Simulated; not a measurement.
# C4H12N2Sn: a spread of methods and bases

How do the results and run time of C4H12N2Sn respond when the settings are drawn wide?

Method: the settings change from run to run; program: unnamed code, Gaussian basis.

### 1 The geometry

The geometry comes from an earlier relaxation with PBE0-D4 in a triple-zeta def2 set; it is a stationary point, not always the lowest conformer. Sn takes a core potential in def2 sets; no spin-orbit term is included.

SMILES `C[N](C)[Sn][N](C)C`, 19 atoms, charge 0, spin multiplicity 1.

Atoms are counted from 1 here; the program's logs count them from 0.

Bond lengths: C1–N2 1.437 Å, C1–H8 1.102 Å, C1–H9 1.090 Å, C1–H10 1.101 Å, N2–C3 1.439 Å, N2–Sn4 2.041 Å, C3–H11 1.101 Å, C3–H12 1.101 Å, C3–H13 1.095 Å, Sn4–N5 2.041 Å, N5–C6 1.439 Å, N5–C7 1.437 Å, C6–H14 1.101 Å, C6–H15 1.095 Å, C6–H16 1.101 Å, C7–H17 1.101 Å, C7–H18 1.090 Å, C7–H19 1.102 Å. Angles: N2–C1–H8 112.7°, N2–C1–H9 111.1°, N2–C1–H10 110.7°, H8–C1–H9 108.0°, H8–C1–H10 106.7°, H9–C1–H10 107.5°, C1–N2–C3 112.6°, C1–N2–Sn4 128.4°, C3–N2–Sn4 118.8°, N2–C3–H11 111.8°, N2–C3–H12 112.1°, N2–C3–H13 110.9°, H11–C3–H12 107.0°, H11–C3–H13 107.7°, H12–C3–H13 107.1°, N2–Sn4–N5 98.8°, Sn4–N5–C6 118.8°, Sn4–N5–C7 128.4° and more.

### 2 wPBEh/x2c-TZVPPall

Set apart from the defaults: coordinates scaled by 0.96, high accuracy, the search for lower states set to light.

File in.yaml:

```yaml
crystal:
  periodic: [false, false, false]
  atoms:
    - {symbol: C, position_ang: [-0.702329, -1.177358, -1.212221]}
    - {symbol: N, position_ang: [-0.148742, -1.526507, 0.002397]}
    - {symbol: C, position_ang: [0.156173, -2.871762, 0.078736]}
    - {symbol: Sn, position_ang: [0.089834, -0.411616, 1.596266]}
    - {symbol: N, position_ang: [0.185830, 1.340191, 0.723203]}
    - {symbol: C, position_ang: [-0.069909, 2.472621, 1.472010]}
    - {symbol: C, position_ang: [0.594083, 1.636009, -0.561122]}
    - {symbol: H, position_ang: [-0.015196, -1.260132, -2.012050]}
    - {symbol: H, position_ang: [-1.059778, -0.193657, -1.193749]}
    - {symbol: H, position_ang: [-1.517721, -1.807841, -1.445398]}
    - {symbol: H, position_ang: [-0.684267, -3.476640, -0.132225]}
    - {symbol: H, position_ang: [0.914454, -3.147660, -0.603865]}
    - {symbol: H, position_ang: [0.498115, -3.124717, 1.040243]}
    - {symbol: H, position_ang: [0.759904, 3.126718, 1.489091]}
    - {symbol: H, position_ang: [-0.298125, 2.220616, 2.466899]}
    - {symbol: H, position_ang: [-0.889368, 3.023099, 1.094504]}
    - {symbol: H, position_ang: [1.397435, 2.322454, -0.548225]}
    - {symbol: H, position_ang: [0.922588, 0.775731, -1.058879]}
    - {symbol: H, position_ang: [-0.173011, 2.076130, -1.141279]}
basis:
  gaussian: {orbitals: x2c-TZVPPall}
hamiltonian: {xc: {name: wPBEh}}
accuracy: high
scf: {lower_state_search: light}
```

Run with:

```bash
> dft run in.yaml --threads 2 --pin off --events-out ev --progress --plain --max-ram 32768MiB --backend cuda --devices 0, --max-vram 18GiB
```

Log:

```text
Functional definition: wPBEh
  name "wPBEh"
  cite "Heyd, Scuseria & Ernzerhof, J. Chem. Phys. 118, 8207 (2003) doi:10.1063/1.1564060"
  cite "Krukau, Vydrov, Izmaylov & Scuseria, J. Chem. Phys. 125, 224106 (2006) doi:10.1063/1.2404663"
  cite "Heyd & Scuseria, J. Chem. Phys. 120, 7274 (2004) doi:10.1063/1.1668634"
  cite "Ernzerhof & Perdew, J. Chem. Phys. 109, 3313 (1998) doi:10.1063/1.476928"
  cite "Perdew, Burke & Ernzerhof, Phys. Rev. Lett. 77, 3865 (1996) doi:10.1103/PhysRevLett.77.3865"
  parent pbe
  parameter a = 0.25
  parameter omega = 0.11/bohr
  exchange = wpbe_x - a*pbe_x_sr(omega) + a*exact_x_sr(omega)
  correlation = pbe_c
7690 factors; integrals over basis functions are off by at most 5.7e-8 eV
149 factors; integrals over basis functions are off by at most 2.0e-9 eV
mean field evaluation 1: about -175360.4907 eV, gradient 1.0e2 eV
mean field evaluation 2: about -175260.5606 eV, gradient 2.1e2 eV
mean field evaluation 4: about -175384.4282 eV, gradient 1.3e1 eV
mean field evaluation 8: about -175384.9839 eV, gradient 1.4e0 eV
mean field evaluation 16: about -175384.9880 eV, gradient 2.5e-4 eV
mean field -175384.98800890 eV, -6445.2794291123 hartree, gradient 4.0e-8 eV, S^2 0.000000; 0 other end points of the search recorded, 0 dependent functions left out
reference -175384.98801383 eV, -6445.2794292937 hartree; 50, 50 occupied and 364, 364 virtual orbitals, 7690 factors
Total energy: -175384.98801383 eV, -6445.2794292937 hartree
Relativity: scalar
```

Wall time 20 s (1 × H100 (card shared with other runs) with 2 threads of AMD EPYC 7R13, shared host); peak host memory 1.8 GiB.

### 3 B97/def2-SVPD

Options: charge +1, multiplicity 2, relativity set to scalar.

File in.yaml:

```yaml
crystal:
  periodic: [false, false, false]
  atoms:
    - {symbol: C, position_ang: [-0.731593, -1.226414, -1.262731]}
    - {symbol: N, position_ang: [-0.154939, -1.590112, 0.002497]}
    - {symbol: C, position_ang: [0.162680, -2.991419, 0.082017]}
    - {symbol: Sn, position_ang: [0.093577, -0.428766, 1.662777]}
    - {symbol: N, position_ang: [0.193573, 1.396032, 0.753337]}
    - {symbol: C, position_ang: [-0.072822, 2.575647, 1.533344]}
    - {symbol: C, position_ang: [0.618837, 1.704176, -0.584503]}
    - {symbol: H, position_ang: [-0.015829, -1.312637, -2.095885]}
    - {symbol: H, position_ang: [-1.103936, -0.201726, -1.243489]}
    - {symbol: H, position_ang: [-1.580960, -1.883168, -1.505623]}
    - {symbol: H, position_ang: [-0.712778, -3.621500, -0.137734]}
    - {symbol: H, position_ang: [0.952556, -3.278813, -0.629026]}
    - {symbol: H, position_ang: [0.518869, -3.254913, 1.083586]}
    - {symbol: H, position_ang: [0.791566, 3.256998, 1.551137]}
    - {symbol: H, position_ang: [-0.310547, 2.313142, 2.569686]}
    - {symbol: H, position_ang: [-0.926425, 3.149061, 1.140108]}
    - {symbol: H, position_ang: [1.455662, 2.419223, -0.571068]}
    - {symbol: H, position_ang: [0.961029, 0.808053, -1.102999]}
    - {symbol: H, position_ang: [-0.180220, 2.162635, -1.188832]}
basis:
  gaussian: {orbitals: def2-SVPD}
total_charge: 1
magnetization: {spin_polarized: true, initial_magnetization: 1}
hamiltonian: {xc: {name: B97}, pseudopotentials: {relativity: scalar}}
output: {forces: true}
```

Run with:

```bash
> dft run in.yaml --threads 2 --pin off --events-out ev --progress --plain --max-ram 32768MiB --backend cpu
```

Log (excerpt; [...] marks lines left out):

```text
Functional definition: B97
  name "B97"
  cite "Becke, J. Chem. Phys. 107, 8554 (1997) doi:10.1063/1.475007"
[...]
      + integral(e_c_pw_opposite_spin*poly(b97_u_opposite, cos0, cos1, cos2))
2196 factors; their error is unknown
[...]
mean field -13144.26526274 eV, -483.0428389029 hartree, gradient 4.1e-5 eV, S^2 0.795662; 2 other end points of the search recorded, 0 dependent functions left out
[...]
reference -13144.26529642 eV, -483.0428401403 hartree; 36, 35 occupied and 212, 213 virtual orbitals, 2196 factors
Total energy: -13144.26529642 eV, -483.0428401403 hartree
Relativity: scalar
Atom 0 at    -0.731593    -1.226414    -1.262731 Å, force    -0.576212     0.314372    -0.191826 eV/Å
Atom 1 at    -0.154939    -1.590112     0.002497 Å, force     0.326198    -0.598487    -1.529611 eV/Å
[...]
Atom 9 at    -1.580960    -1.883168    -1.505623 Å, force    -0.075752    -0.115570    -0.045168 eV/Å
Atom 10 at    -0.712778    -3.621500    -0.137734 Å, force    -0.131706    -0.040369    -0.079006 eV/Å
Atom 11 at     0.952556    -3.278813    -0.629026 Å, force     0.104859     0.140462    -0.229242 eV/Å
Atom 12 at     0.518869    -3.254913     1.083586 Å, force     0.089478    -0.066342     0.185494 eV/Å
Atom 13 at     0.791566     3.256998     1.551137 Å, force     0.123429     0.077114    -0.063342 eV/Å
Atom 14 at    -0.310547     2.313142     2.569686 Å, force    -0.066973    -0.033892     0.203067 eV/Å
Atom 15 at    -0.926425     3.149061     1.140108 Å, force    -0.133215    -0.015225    -0.255538 eV/Å
Atom 16 at     1.455662     2.419223    -0.571068 Å, force     0.073776     0.125083     0.008165 eV/Å
Atom 17 at     0.961029     0.808053    -1.102999 Å, force     0.094521    -0.125640    -0.124487 eV/Å
Atom 18 at    -0.180220     2.162635    -1.188832 Å, force    -0.236750     0.124028     0.091359 eV/Å
Dipole moment:    -0.028656     0.127981    -0.496603 e Å
```

Wall time 53 s (2 threads of AMD EPYC 7R13, shared host); peak memory 1.5 GiB.

Largest force 2.299 eV/Å, ⟨S²⟩ 0.796.

### 4 B3LYP5/def2-TZVP

Options: atoms shaken by 0.03 Å.

File in.yaml:

```yaml
crystal:
  periodic: [false, false, false]
  atoms:
    - {symbol: C, position_ang: [-0.745408, -1.274744, -1.277007]}
    - {symbol: N, position_ang: [-0.134162, -1.550059, 0.031037]}
    - {symbol: C, position_ang: [0.190106, -3.021789, 0.049665]}
    - {symbol: Sn, position_ang: [0.079114, -0.391184, 1.681709]}
    - {symbol: N, position_ang: [0.254953, 1.395010, 0.797273]}
    - {symbol: C, position_ang: [-0.104280, 2.532801, 1.486846]}
    - {symbol: C, position_ang: [0.650577, 1.656898, -0.556275]}
    - {symbol: H, position_ang: [-0.056617, -1.360962, -2.065476]}
    - {symbol: H, position_ang: [-1.085449, -0.223732, -1.232375]}
    - {symbol: H, position_ang: [-1.574022, -1.889073, -1.495295]}
    - {symbol: H, position_ang: [-0.717085, -3.635504, -0.135432]}
    - {symbol: H, position_ang: [0.930980, -3.305890, -0.614891]}
    - {symbol: H, position_ang: [0.529628, -3.253618, 1.080267]}
    - {symbol: H, position_ang: [0.782729, 3.219709, 1.566617]}
    - {symbol: H, position_ang: [-0.363931, 2.313348, 2.578291]}
    - {symbol: H, position_ang: [-1.029940, 3.130119, 1.173630]}
    - {symbol: H, position_ang: [1.446459, 2.410736, -0.568985]}
    - {symbol: H, position_ang: [1.001599, 0.812870, -1.087171]}
    - {symbol: H, position_ang: [-0.219031, 2.163144, -1.163960]}
basis:
  gaussian: {orbitals: def2-TZVP}
hamiltonian: {xc: {name: B3LYP5}}
output: {forces: true}
```

Run with:

```bash
> dft run in.yaml --threads 2 --pin off --events-out ev --progress --plain --max-ram 32768MiB --backend cuda --devices 0, --max-vram 18GiB
```

Log (excerpt; [...] marks lines left out):

```text
Functional definition: B3LYP5
  name "B3LYP5"
  cite "Stephens, Devlin, Chabalowski & Frisch, J. Phys. Chem. 98, 11623 (1994) doi:10.1021/j100096a001"
  cite "Becke, Phys. Rev. A 38, 3098 (1988) doi:10.1103/PhysRevA.38.3098"
  cite "Lee, Yang & Parr, Phys. Rev. B 37, 785 (1988) doi:10.1103/PhysRevB.37.785"
  cite "Vosko, Wilk & Nusair, Can. J. Phys. 58, 1200 (1980) doi:10.1139/p80-159"
[...]
1990 factors; their error is unknown
[...]
mean field -13152.50793368 eV, -483.3457514726 hartree, gradient 1.2e-5 eV, S^2 0.000000; 0 other end points of the search recorded, 0 dependent functions left out
[...]
reference -13152.50829272 eV, -483.3457646670 hartree; 36, 36 occupied and 272, 272 virtual orbitals, 1990 factors
Total energy: -13152.50829272 eV, -483.3457646670 hartree
Atom 0 at    -0.745408    -1.274744    -1.277007 Å, force     0.211791     2.500558     2.062244 eV/Å
[...]
Atom 9 at    -1.574022    -1.889073    -1.495295 Å, force    -1.178616    -0.960158    -0.061065 eV/Å
Atom 10 at    -0.717085    -3.635504    -0.135432 Å, force     0.324170     0.284970    -0.017653 eV/Å
Atom 11 at     0.930980    -3.305890    -0.614891 Å, force     1.614186    -0.370884    -1.542803 eV/Å
Atom 12 at     0.529628    -3.253618     1.080267 Å, force    -0.023319    -0.197419    -0.496048 eV/Å
Atom 13 at     0.782729     3.219709     1.566617 Å, force    -0.784381     0.083796    -0.208058 eV/Å
Atom 14 at    -0.363931     2.313348     2.578291 Å, force     0.368651    -0.029573    -1.101945 eV/Å
Atom 15 at    -1.029940     3.130119     1.173630 Å, force     1.074525    -0.671875    -0.328225 eV/Å
Atom 16 at     1.446459     2.410736    -0.568985 Å, force     0.176502     0.082284    -0.005765 eV/Å
Atom 17 at     1.001599     0.812870    -1.087171 Å, force     0.212509    -1.006237    -0.389453 eV/Å
Atom 18 at    -0.219031     2.163144    -1.163960 Å, force     1.280473    -0.927719     0.775152 eV/Å
Dipole moment:    -0.012500    -0.053639    -0.111580 e Å
```

Run time: 10 s. Hardware: 1 × H100 (card shared with other runs) with 2 threads of AMD EPYC 7R13, shared host.

Largest force 3.975 eV/Å, dipole 0.60 D.

### 5 BHLYP/def2-SVP

Options: multiplicity 3, restricted open-shell orbitals, D3(BJ) with three-body dispersion, high accuracy.

File in.yaml:

```yaml
crystal:
  periodic: [false, false, false]
  atoms:
    - {symbol: C, position_ang: [-0.731593, -1.226414, -1.262731]}
    - {symbol: N, position_ang: [-0.154939, -1.590112, 0.002497]}
    - {symbol: C, position_ang: [0.162680, -2.991419, 0.082017]}
    - {symbol: Sn, position_ang: [0.093577, -0.428766, 1.662777]}
    - {symbol: N, position_ang: [0.193573, 1.396032, 0.753337]}
    - {symbol: C, position_ang: [-0.072822, 2.575647, 1.533344]}
    - {symbol: C, position_ang: [0.618837, 1.704176, -0.584503]}
    - {symbol: H, position_ang: [-0.015829, -1.312637, -2.095885]}
    - {symbol: H, position_ang: [-1.103936, -0.201726, -1.243489]}
    - {symbol: H, position_ang: [-1.580960, -1.883168, -1.505623]}
    - {symbol: H, position_ang: [-0.712778, -3.621500, -0.137734]}
    - {symbol: H, position_ang: [0.952556, -3.278813, -0.629026]}
    - {symbol: H, position_ang: [0.518869, -3.254913, 1.083586]}
    - {symbol: H, position_ang: [0.791566, 3.256998, 1.551137]}
    - {symbol: H, position_ang: [-0.310547, 2.313142, 2.569686]}
    - {symbol: H, position_ang: [-0.926425, 3.149061, 1.140108]}
    - {symbol: H, position_ang: [1.455662, 2.419223, -0.571068]}
    - {symbol: H, position_ang: [0.961029, 0.808053, -1.102999]}
    - {symbol: H, position_ang: [-0.180220, 2.162635, -1.188832]}
basis:
  gaussian: {orbitals: def2-SVP}
magnetization: {spin_polarized: false, initial_magnetization: 2}
hamiltonian: {xc: {name: BHLYP}, dispersion: d3bjatm}
accuracy: high
output: {forces: true}
```

Run with:

```bash
> dft run in.yaml --threads 2 --pin off --events-out ev --progress --plain --max-ram 32768MiB --backend cpu
```

Log (excerpt; [...] marks lines left out):

```text
Functional definition: BHLYP
  name "BHLYP"
  cite "Becke, J. Chem. Phys. 98, 1372 (1993) doi:10.1063/1.464304"
  cite "Becke, Phys. Rev. A 38, 3098 (1988) doi:10.1103/PhysRevA.38.3098"
  cite "Lee, Yang & Parr, Phys. Rev. B 37, 785 (1988) doi:10.1103/PhysRevB.37.785"
[...]
4446 factors; integrals over basis functions are off by at most 2.2e-8 eV
[...]
mean field -13140.06258242 eV, -482.8883932496 hartree, gradient 4.7e-8 eV, S^2 2.000000; 6 other end points of the search recorded, 0 dependent functions left out
[...]
reference -13140.06261918 eV, -482.8883946005 hartree; 37, 35 occupied and 133, 135 virtual orbitals, 4446 factors
Total energy: -13140.75407852 eV, -482.9138052626 hartree
Atom 0 at    -0.731593    -1.226414    -1.262731 Å, force    -0.765707    -0.036419     0.380343 eV/Å
[...]
Atom 9 at    -1.580960    -1.883168    -1.505623 Å, force     0.017471     0.048084    -0.090048 eV/Å
Atom 10 at    -0.712778    -3.621500    -0.137734 Å, force     0.049353     0.042555     0.017014 eV/Å
Atom 11 at     0.952556    -3.278813    -0.629026 Å, force    -0.049934     0.201043    -0.085794 eV/Å
Atom 12 at     0.518869    -3.254913     1.083586 Å, force    -0.016066     0.062419    -0.100894 eV/Å
Atom 13 at     0.791566     3.256998     1.551137 Å, force    -0.032682    -0.018379     0.021920 eV/Å
Atom 14 at    -0.310547     2.313142     2.569686 Å, force    -0.001504     0.010766    -0.095771 eV/Å
Atom 15 at    -0.926425     3.149061     1.140108 Å, force     0.009533    -0.080476    -0.138622 eV/Å
Atom 16 at     1.455662     2.419223    -0.571068 Å, force     0.003470     0.003384    -0.124076 eV/Å
Atom 17 at     0.961029     0.808053    -1.102999 Å, force    -0.002927     0.048174     0.006453 eV/Å
Atom 18 at    -0.180220     2.162635    -1.188832 Å, force    -0.108642    -0.026395     0.166650 eV/Å
Dipole moment:    -0.040027     0.016408    -0.644552 e Å
```

Run time: 2.4 min. Hardware: 2 threads of AMD EPYC 7R13, shared host; peak memory 1.6 GiB.

Largest force 2.763 eV/Å, dipole 3.10 D.

### 6 wPBEh/def2-SVP

Options: charge -1, multiplicity 2, atoms shaken by 0.03 Å, a grid of angular degree 23, the search for lower states set to full.

File in.yaml:

```yaml
crystal:
  periodic: [false, false, false]
  atoms:
    - {symbol: C, position_ang: [-0.763678, -1.237335, -1.320386]}
    - {symbol: N, position_ang: [-0.166888, -1.564318, 0.024874]}
    - {symbol: C, position_ang: [0.116230, -2.983501, 0.092025]}
    - {symbol: Sn, position_ang: [0.080603, -0.491276, 1.639600]}
    - {symbol: N, position_ang: [0.226091, 1.414100, 0.732952]}
    - {symbol: C, position_ang: [-0.086534, 2.581133, 1.531328]}
    - {symbol: C, position_ang: [0.640617, 1.723359, -0.515819]}
    - {symbol: H, position_ang: [-0.021999, -1.310634, -2.087344]}
    - {symbol: H, position_ang: [-1.078866, -0.200859, -1.283022]}
    - {symbol: H, position_ang: [-1.553366, -1.878588, -1.518855]}
    - {symbol: H, position_ang: [-0.717019, -3.692961, -0.059288]}
    - {symbol: H, position_ang: [1.009971, -3.321084, -0.611103]}
    - {symbol: H, position_ang: [0.511737, -3.256817, 1.063332]}
    - {symbol: H, position_ang: [0.830713, 3.296049, 1.599476]}
    - {symbol: H, position_ang: [-0.273963, 2.291799, 2.578602]}
    - {symbol: H, position_ang: [-0.946344, 3.185108, 1.116769]}
    - {symbol: H, position_ang: [1.429947, 2.374739, -0.572345]}
    - {symbol: H, position_ang: [0.956447, 0.791587, -1.139105]}
    - {symbol: H, position_ang: [-0.167459, 2.190770, -1.189983]}
basis:
  gaussian: {orbitals: def2-SVP, final_grid: {core_spheres: 8, valence_spheres: 7, degree: 23}}
total_charge: -1
magnetization: {spin_polarized: true, initial_magnetization: 1}
hamiltonian: {xc: {name: wPBEh}}
scf: {lower_state_search: full}
output: {forces: true}
```

Same command.

Log (excerpt; [...] marks lines left out):

```text
Functional definition: wPBEh
  name "wPBEh"
  cite "Heyd, Scuseria & Ernzerhof, J. Chem. Phys. 118, 8207 (2003) doi:10.1063/1.1564060"
  cite "Krukau, Vydrov, Izmaylov & Scuseria, J. Chem. Phys. 125, 224106 (2006) doi:10.1063/1.2404663"
  cite "Heyd & Scuseria, J. Chem. Phys. 120, 7274 (2004) doi:10.1063/1.1668634"
  cite "Ernzerhof & Perdew, J. Chem. Phys. 109, 3313 (1998) doi:10.1063/1.476928"
  cite "Perdew, Burke & Ernzerhof, Phys. Rev. Lett. 77, 3865 (1996) doi:10.1103/PhysRevLett.77.3865"
  parent pbe
[...]
1835 factors; integrals over basis functions are off by at most 1.6e-3 eV
143 factors; integrals over basis functions are off by at most 2.5e-7 eV
[...]
mean field -13140.52911228 eV, -482.9055379056 hartree, gradient 4.9e-5 eV, S^2 0.752991; 3 other end points of the search recorded, 0 dependent functions left out
[...]
Atom 9 at    -1.553366    -1.878588    -1.518855 Å, force    -2.206081    -1.569028    -0.703842 eV/Å
Atom 10 at    -0.717019    -3.692961    -0.059288 Å, force    -0.398919     0.102821    -0.402668 eV/Å
Atom 11 at     1.009971    -3.321084    -0.611103 Å, force    -1.398408     0.372927     0.596335 eV/Å
Atom 12 at     0.511737    -3.256817     1.063332 Å, force     0.225734     0.054137     0.852028 eV/Å
Atom 13 at     0.830713     3.296049     1.599476 Å, force    -1.017467    -0.496708    -0.185711 eV/Å
Atom 14 at    -0.273963     2.291799     2.578602 Å, force    -0.364918    -0.016009    -0.041139 eV/Å
Atom 15 at    -0.946344     3.185108     1.116769 Å, force     0.250222    -0.132888     0.286590 eV/Å
Atom 16 at     1.429947     2.374739    -0.572345 Å, force     2.910601     2.419663    -0.132420 eV/Å
Atom 17 at     0.956447     0.791587    -1.139105 Å, force    -0.316512     1.170349     1.043451 eV/Å
Atom 18 at    -0.167459     2.190770    -1.189983 Å, force     0.297930    -0.043537     0.241671 eV/Å
Dipole moment:    -0.082056    -0.088923    -0.358915 e Å
```

Wall time 19 s (2 threads of AMD EPYC 7R13, shared host).

Largest force 5.802 eV/Å, ⟨S²⟩ 0.753.

### 7 SPW92/def2-mTZVP

Set apart from the defaults: unrestricted orbitals, high accuracy.

File in.yaml:

```yaml
crystal:
  periodic: [false, false, false]
  atoms:
    - {symbol: C, position_ang: [-0.731593, -1.226414, -1.262731]}
    - {symbol: N, position_ang: [-0.154939, -1.590112, 0.002497]}
    - {symbol: C, position_ang: [0.162680, -2.991419, 0.082017]}
    - {symbol: Sn, position_ang: [0.093577, -0.428766, 1.662777]}
    - {symbol: N, position_ang: [0.193573, 1.396032, 0.753337]}
    - {symbol: C, position_ang: [-0.072822, 2.575647, 1.533344]}
    - {symbol: C, position_ang: [0.618837, 1.704176, -0.584503]}
    - {symbol: H, position_ang: [-0.015829, -1.312637, -2.095885]}
    - {symbol: H, position_ang: [-1.103936, -0.201726, -1.243489]}
    - {symbol: H, position_ang: [-1.580960, -1.883168, -1.505623]}
    - {symbol: H, position_ang: [-0.712778, -3.621500, -0.137734]}
    - {symbol: H, position_ang: [0.952556, -3.278813, -0.629026]}
    - {symbol: H, position_ang: [0.518869, -3.254913, 1.083586]}
    - {symbol: H, position_ang: [0.791566, 3.256998, 1.551137]}
    - {symbol: H, position_ang: [-0.310547, 2.313142, 2.569686]}
    - {symbol: H, position_ang: [-0.926425, 3.149061, 1.140108]}
    - {symbol: H, position_ang: [1.455662, 2.419223, -0.571068]}
    - {symbol: H, position_ang: [0.961029, 0.808053, -1.102999]}
    - {symbol: H, position_ang: [-0.180220, 2.162635, -1.188832]}
basis:
  gaussian: {orbitals: def2-mTZVP}
magnetization: {spin_polarized: true, initial_magnetization: 0}
hamiltonian: {xc: {name: SPW92}}
accuracy: high
```

Launched as before.

Log:

```text
Functional definition: SPW92
  name "SPW92"
  cite "Dirac, Proc. Camb. Phil. Soc. 26, 376 (1930) doi:10.1017/S0305004100016108"
  cite "Slater, Phys. Rev. 81, 385 (1951) doi:10.1103/PhysRev.81.385"
  cite "Perdew & Wang, Phys. Rev. B 45, 13244 (1992) doi:10.1103/PhysRevB.45.13244"
  exchange = slater_x
  correlation = pw_c
4119 factors; integrals over basis functions are off by at most 4.9e-8 eV
mean field evaluation 1: about -13048.5257 eV, gradient 8.6e1 eV
mean field evaluation 2: about -12816.3896 eV, gradient 2.0e2 eV
mean field evaluation 4: about -13079.1609 eV, gradient 3.1e1 eV
mean field evaluation 8: about -13082.8257 eV, gradient 5.2e-1 eV
mean field evaluation 16: about -13082.8272 eV, gradient 5.0e-5 eV
mean field -13082.82720575 eV, -480.7850319525 hartree, gradient 6.0e-8 eV, S^2 0.000000; 0 other end points of the search recorded, 0 dependent functions left out
reference -13082.82721105 eV, -480.7850321471 hartree; 36, 36 occupied and 150, 150 virtual orbitals, 4119 factors
Total energy: -13082.82721105 eV, -480.7850321471 hartree
```

It took 13 s on 2 threads of AMD EPYC 7R13, shared host; peak memory 1.1 GiB.

⟨S²⟩ 0.000.

(Continued in part 2 of 2.)
